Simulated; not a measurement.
# C₃H₉GaSSiSn: single points with varied inputs

How do the results and run time of C₃H₉GaSSiSn respond when the settings are drawn wide?

Computed with an electronic-structure code, Gaussian basis. Level: the settings change from run to run.

1 further run of the same task is left out (for a known fault of the program).

## (1) The geometry

The structure was relaxed beforehand with PBE0-D4 in a triple-zeta def2 set. Sn takes a core potential in def2 sets; no spin-orbit term is included.

SMILES `C#C[S][SnH]([GaH2])[CH2][SiH3]`, 16 atoms, charge 0, spin multiplicity 1.

Atoms are counted from 1 here; the program's logs count them from 0.

Bond lengths: C1–C2 1.207 Å, C1–H8 1.064 Å, C2–S3 1.677 Å, S3–Sn4 2.450 Å, Sn4–Ga5 2.634 Å, Sn4–C6 2.179 Å, Sn4–H9 1.710 Å, Ga5–H10 1.567 Å, Ga5–H11 1.566 Å, C6–Si7 1.847 Å, C6–H12 1.091 Å, C6–H13 1.092 Å, Si7–H14 1.486 Å, Si7–H15 1.535 Å, Si7–H16 1.484 Å. Angles: C2–C1–H8 179.3°, C1–C2–S3 178.7°, C2–S3–Sn4 96.1°, S3–Sn4–Ga5 111.6°, S3–Sn4–C6 103.4°, S3–Sn4–H9 105.0°, Ga5–Sn4–C6 98.0°, Ga5–Sn4–H9 126.7°, C6–Sn4–H9 109.8°, Sn4–Ga5–H10 119.1°, Sn4–Ga5–H11 117.9°, H10–Ga5–H11 122.7°, Sn4–C6–Si7 105.3°, Sn4–C6–H12 111.6°, Sn4–C6–H13 106.2°, Si7–C6–H12 112.5°, Si7–C6–H13 112.4°, H12–C6–H13 108.7° and more.

As a file:

```xyz
16
C3H9GaSSiSn
C    -2.51742    1.81073    2.57628
C    -1.53277    2.13766    1.95968
S    -0.15082    2.60735    1.13449
Sn   -0.34020    0.94516   -0.65565
Ga    1.95778    0.58130   -1.89001
C    -0.41003   -0.94864    0.41997
Si    0.81660   -2.03717   -0.42939
H    -3.38835    1.53543    3.12144
H    -1.85467    1.25340   -1.38664
H     1.95970   -0.03887   -3.32944
H     3.25326    1.13219   -1.20362
H    -1.41459   -1.37382    0.42045
H    -0.12455   -0.72445    1.45025
H     1.43358   -3.13243    0.36329
H     2.02008   -1.17739   -0.83966
H     0.29243   -2.57046   -1.71145
```

## (2) PBEsol/def2-mTZVPP

Set apart from the defaults: multiplicity 3, restricted open-shell orbitals, atoms shaken by 0.03 Å, D4 dispersion, the search for lower states set to light.

in.yaml

```yaml
crystal:
  periodic: [false, false, false]
  atoms:
    - {symbol: C, position_ang: [-2.566472, 1.799109, 2.538971]}
    - {symbol: C, position_ang: [-1.520941, 2.169912, 1.869386]}
    - {symbol: S, position_ang: [-0.153106, 2.640110, 1.113765]}
    - {symbol: Sn, position_ang: [-0.334796, 0.927541, -0.635538]}
    - {symbol: Ga, position_ang: [1.992149, 0.535852, -1.900151]}
    - {symbol: C, position_ang: [-0.423937, -0.925631, 0.410350]}
    - {symbol: Si, position_ang: [0.798899, -2.011663, -0.459319]}
    - {symbol: H, position_ang: [-3.325769, 1.538747, 3.155625]}
    - {symbol: H, position_ang: [-1.812158, 1.283985, -1.433375]}
    - {symbol: H, position_ang: [1.941413, -0.045941, -3.387100]}
    - {symbol: H, position_ang: [3.226462, 1.150071, -1.182686]}
    - {symbol: H, position_ang: [-1.405979, -1.388697, 0.420900]}
    - {symbol: H, position_ang: [-0.138136, -0.632715, 1.493621]}
    - {symbol: H, position_ang: [1.422560, -3.086182, 0.362586]}
    - {symbol: H, position_ang: [2.023759, -1.219849, -0.868968]}
    - {symbol: H, position_ang: [0.285383, -2.542417, -1.752651]}
basis:
  gaussian: {orbitals: def2-mTZVPP}
magnetization: {spin_polarized: false, initial_magnetization: 2}
hamiltonian: {xc: {name: PBEsol}, dispersion: d4}
scf: {lower_state_search: light}
```

Run with:

```bash
$ dft run in.yaml --threads 2 --pin off --events-out ev --progress --plain --max-ram 22528MiB --backend cpu
```

Standard output:

```text
Functional definition: PBEsol
  name "PBEsol"
  cite "Perdew et al., Phys. Rev. Lett. 100, 136406 (2008) doi:10.1103/PhysRevLett.100.136406"
  cite "Perdew, Burke & Ernzerhof, Phys. Rev. Lett. 77, 3865 (1996) doi:10.1103/PhysRevLett.77.3865"
  parent pbesol
  exchange = pbesol_x
  correlation = pbesol_c
2318 factors; their error is unknown
mean field evaluation 1: about -80032.6687 eV, gradient 1.1e2 eV
mean field evaluation 2: about -79553.2320 eV, gradient 2.6e2 eV
mean field evaluation 4: about -80058.4304 eV, gradient 2.9e1 eV
mean field evaluation 8: about -80062.4802 eV, gradient 9.3e0 eV
mean field evaluation 16: about -80032.6659 eV, gradient 1.1e2 eV
mean field evaluation 32: about -80062.8711 eV, gradient 2.2e-6 eV
mean field evaluation 64: about -80062.8401 eV, gradient 1.1e-1 eV
mean field evaluation 96: about -80060.8394 eV, gradient 3.3e0 eV
mean field evaluation 128: about -80029.4427 eV, gradient 9.5e1 eV
mean field evaluation 160: about -80053.0940 eV, gradient 2.3e1 eV
mean field evaluation 192: about -80059.9337 eV, gradient 1.2e1 eV
mean field evaluation 224: about -80061.4462 eV, gradient 3.5e0 eV
mean field -80062.87769816 eV, -2942.2564868399 hartree, gradient 1.5e-6 eV, S^2 2.000000; 18 other end points of the search recorded, 0 dependent functions left out
reference -80062.87776824 eV, -2942.2564894153 hartree; 56, 54 occupied and 172, 174 virtual orbitals, 2318 factors
Total energy: -80063.08837895 eV, -2942.2642292161 hartree
```

It took 88 s on 2 threads of AMD EPYC 7R13, shared host; peak memory 1 GiB.

## (3) B97/STO-3G

This run has atoms shaken by 0.08 Å.

in.yaml

```yaml
crystal:
  periodic: [false, false, false]
  atoms:
    - {symbol: C, position_ang: [-2.630068, 1.854858, 2.498793]}
    - {symbol: C, position_ang: [-1.497521, 2.045543, 1.945120]}
    - {symbol: S, position_ang: [-0.152336, 2.661842, 1.131845]}
    - {symbol: Sn, position_ang: [-0.514998, 0.951410, -0.642101]}
    - {symbol: Ga, position_ang: [1.994028, 0.613464, -1.897348]}
    - {symbol: C, position_ang: [-0.501103, -0.915607, 0.535548]}
    - {symbol: Si, position_ang: [0.862612, -1.969883, -0.462213]}
    - {symbol: H, position_ang: [-3.367758, 1.449384, 3.095500]}
    - {symbol: H, position_ang: [-1.745451, 1.100109, -1.344968]}
    - {symbol: H, position_ang: [2.057309, 0.125226, -3.371082]}
    - {symbol: H, position_ang: [3.318451, 1.229839, -1.350831]}
    - {symbol: H, position_ang: [-1.256302, -1.322655, 0.568956]}
    - {symbol: H, position_ang: [-0.058127, -0.628239, 1.380979]}
    - {symbol: H, position_ang: [1.400095, -3.123410, 0.373358]}
    - {symbol: H, position_ang: [2.078907, -1.091773, -0.841333]}
    - {symbol: H, position_ang: [0.346794, -2.684896, -1.797069]}
basis:
  gaussian: {orbitals: STO-3G}
hamiltonian: {xc: {name: B97}}
```

Same command.

Standard output, shortened:

```text
Functional definition: B97
  name "B97"
  cite "Becke, J. Chem. Phys. 107, 8554 (1997) doi:10.1063/1.475007"
[...]
      + integral(e_c_pw_opposite_spin*poly(b97_u_opposite, cos0, cos1, cos2))
1069 factors; integrals over basis functions are off by at most 7.0e-5 eV
[...]
mean field -235794.46808427 eV, -8665.2868748660 hartree, gradient 2.2e-5 eV, S^2 0.000000; 6 other end points of the search recorded, 0 dependent functions left out
reference -235794.46810687 eV, -8665.2868756967 hartree; 69, 69 occupied and 18, 18 virtual orbitals, 1069 factors
Total energy: -235794.46810687 eV, -8665.2868756967 hartree
```

Run time: 17 s. Hardware: 2 threads of AMD EPYC 7R13, shared host.

## (4) revPBE0/def2-mTZVPP

Options: atoms shaken by 0.15 Å, density fitting with def2-universal-jkfit, a point charge of 1.00 e beside it, D3(BJ) with three-body dispersion, the search for lower states set to light.

in.yaml

```yaml
crystal:
  periodic: [false, false, false]
  atoms:
    - {symbol: C, position_ang: [-2.655530, 2.079554, 2.545449]}
    - {symbol: C, position_ang: [-1.390545, 1.999110, 2.207039]}
    - {symbol: S, position_ang: [-0.273464, 2.706593, 1.003807]}
    - {symbol: Sn, position_ang: [-0.536086, 0.915132, -0.412651]}
    - {symbol: Ga, position_ang: [1.859449, 0.607740, -1.933450]}
    - {symbol: C, position_ang: [-0.331405, -0.820872, 0.510974]}
    - {symbol: Si, position_ang: [0.927301, -1.861137, -0.573016]}
    - {symbol: H, position_ang: [-3.598965, 1.431322, 3.060874]}
    - {symbol: H, position_ang: [-1.889862, 1.275308, -1.398825]}
    - {symbol: H, position_ang: [1.876175, -0.193645, -3.516610]}
    - {symbol: H, position_ang: [3.321478, 1.249990, -1.093280]}
    - {symbol: H, position_ang: [-1.212913, -1.280034, 0.460867]}
    - {symbol: H, position_ang: [-0.199964, -0.597158, 1.637387]}
    - {symbol: H, position_ang: [1.563593, -3.094950, 0.487726]}
    - {symbol: H, position_ang: [2.039528, -0.958815, -0.981635]}
    - {symbol: H, position_ang: [0.234549, -2.300833, -1.795716]}
basis:
  gaussian: {orbitals: def2-mTZVPP, fitting: {mean_field: def2-universal-jkfit}, point_charges: [{charge: 1.00, position_ang: [6.735, 0.994, -0.654]}]}
hamiltonian: {xc: {name: revPBE0}, dispersion: d3bjatm}
scf: {lower_state_search: light}
```

Same command.

Standard output, shortened:

```text
Functional definition: revPBE0
  name "revPBE0"
  cite "Zhang & Yang, Phys. Rev. Lett. 80, 890 (1998) doi:10.1103/PhysRevLett.80.890"
  cite "Adamo & Barone, J. Chem. Phys. 110, 6158 (1999) doi:10.1063/1.478522"
  cite "Perdew, Burke & Ernzerhof, Phys. Rev. Lett. 77, 3865 (1996) doi:10.1103/PhysRevLett.77.3865"
[...]
1127 factors; integrals over basis functions are off by at most 4.3e-1 eV
[...]
mean field -80169.07057945 eV, -2946.1590032470 hartree, gradient 2.1e-5 eV, S^2 0.000000; 0 other end points of the search recorded, 0 dependent functions left out
reference -80169.07063928 eV, -2946.1590054457 hartree; 55, 55 occupied and 173, 173 virtual orbitals, 1127 factors
Total energy: -80170.13627403 eV, -2946.1981668006 hartree
```

Run time: 7 s. Hardware: 2 threads of AMD EPYC 7R13, shared host; peak memory 0.68 GiB.

## (5) RPBE/def2-mTZVPP

This run has atoms shaken by 0.08 Å, high accuracy.

in.yaml

```yaml
crystal:
  periodic: [false, false, false]
  atoms:
    - {symbol: C, position_ang: [-2.561246, 1.794621, 2.665981]}
    - {symbol: C, position_ang: [-1.586195, 2.052458, 1.926911]}
    - {symbol: S, position_ang: [0.084499, 2.547230, 1.407276]}
    - {symbol: Sn, position_ang: [-0.340875, 0.902438, -0.586535]}
    - {symbol: Ga, position_ang: [1.987386, 0.520269, -1.986240]}
    - {symbol: C, position_ang: [-0.300071, -0.769903, 0.362144]}
    - {symbol: Si, position_ang: [0.753371, -2.183251, -0.395570]}
    - {symbol: H, position_ang: [-3.407355, 1.515192, 3.084951]}
    - {symbol: H, position_ang: [-1.875492, 1.407869, -1.335621]}
    - {symbol: H, position_ang: [1.979419, -0.045679, -3.383177]}
    - {symbol: H, position_ang: [3.166714, 1.123490, -1.315085]}
    - {symbol: H, position_ang: [-1.492185, -1.293130, 0.431793]}
    - {symbol: H, position_ang: [-0.182628, -0.620769, 1.529656]}
    - {symbol: H, position_ang: [1.334900, -3.126803, 0.374078]}
    - {symbol: H, position_ang: [2.110717, -1.167150, -0.924919]}
    - {symbol: H, position_ang: [0.252338, -2.525815, -1.748616]}
basis:
  gaussian: {orbitals: def2-mTZVPP}
hamiltonian: {xc: {name: RPBE}}
accuracy: high
```

Same command.

Standard output:

```text
Functional definition: RPBE
  name "RPBE"
  cite "Hammer, Hansen & Nørskov, Phys. Rev. B 59, 7413 (1999) doi:10.1103/PhysRevB.59.7413"
  cite "Perdew, Burke & Ernzerhof, Phys. Rev. Lett. 77, 3865 (1996) doi:10.1103/PhysRevLett.77.3865"
  parameter kappa = 0.804
  parameter beta = 0.06672455060314922
  exchange = rpbe_x(kappa = kappa, mu = beta*pi^2/3)
  correlation = pbe_c(beta = beta)
4866 factors; integrals over basis functions are off by at most 4.5e-8 eV
mean field evaluation 1: about -80156.4783 eV, gradient 9.1e1 eV
mean field evaluation 2: about -79990.5320 eV, gradient 1.9e2 eV
mean field evaluation 4: about -80169.2188 eV, gradient 4.2e1 eV
mean field evaluation 8: about -80175.1554 eV, gradient 5.2e0 eV
mean field evaluation 16: about -80175.2132 eV, gradient 4.4e-3 eV
mean field -80175.21318078 eV, -2946.3847396822 hartree, gradient 3.6e-8 eV, S^2 0.000000; 0 other end points of the search recorded, 0 dependent functions left out
reference -80175.21318675 eV, -2946.3847399018 hartree; 55, 55 occupied and 173, 173 virtual orbitals, 4866 factors
Total energy: -80175.21318675 eV, -2946.3847399018 hartree
```

Run time: 22 s. Hardware: 2 threads of AMD EPYC 7R13, shared host; peak memory 1.5 GiB.

[end of part 1 of 2]
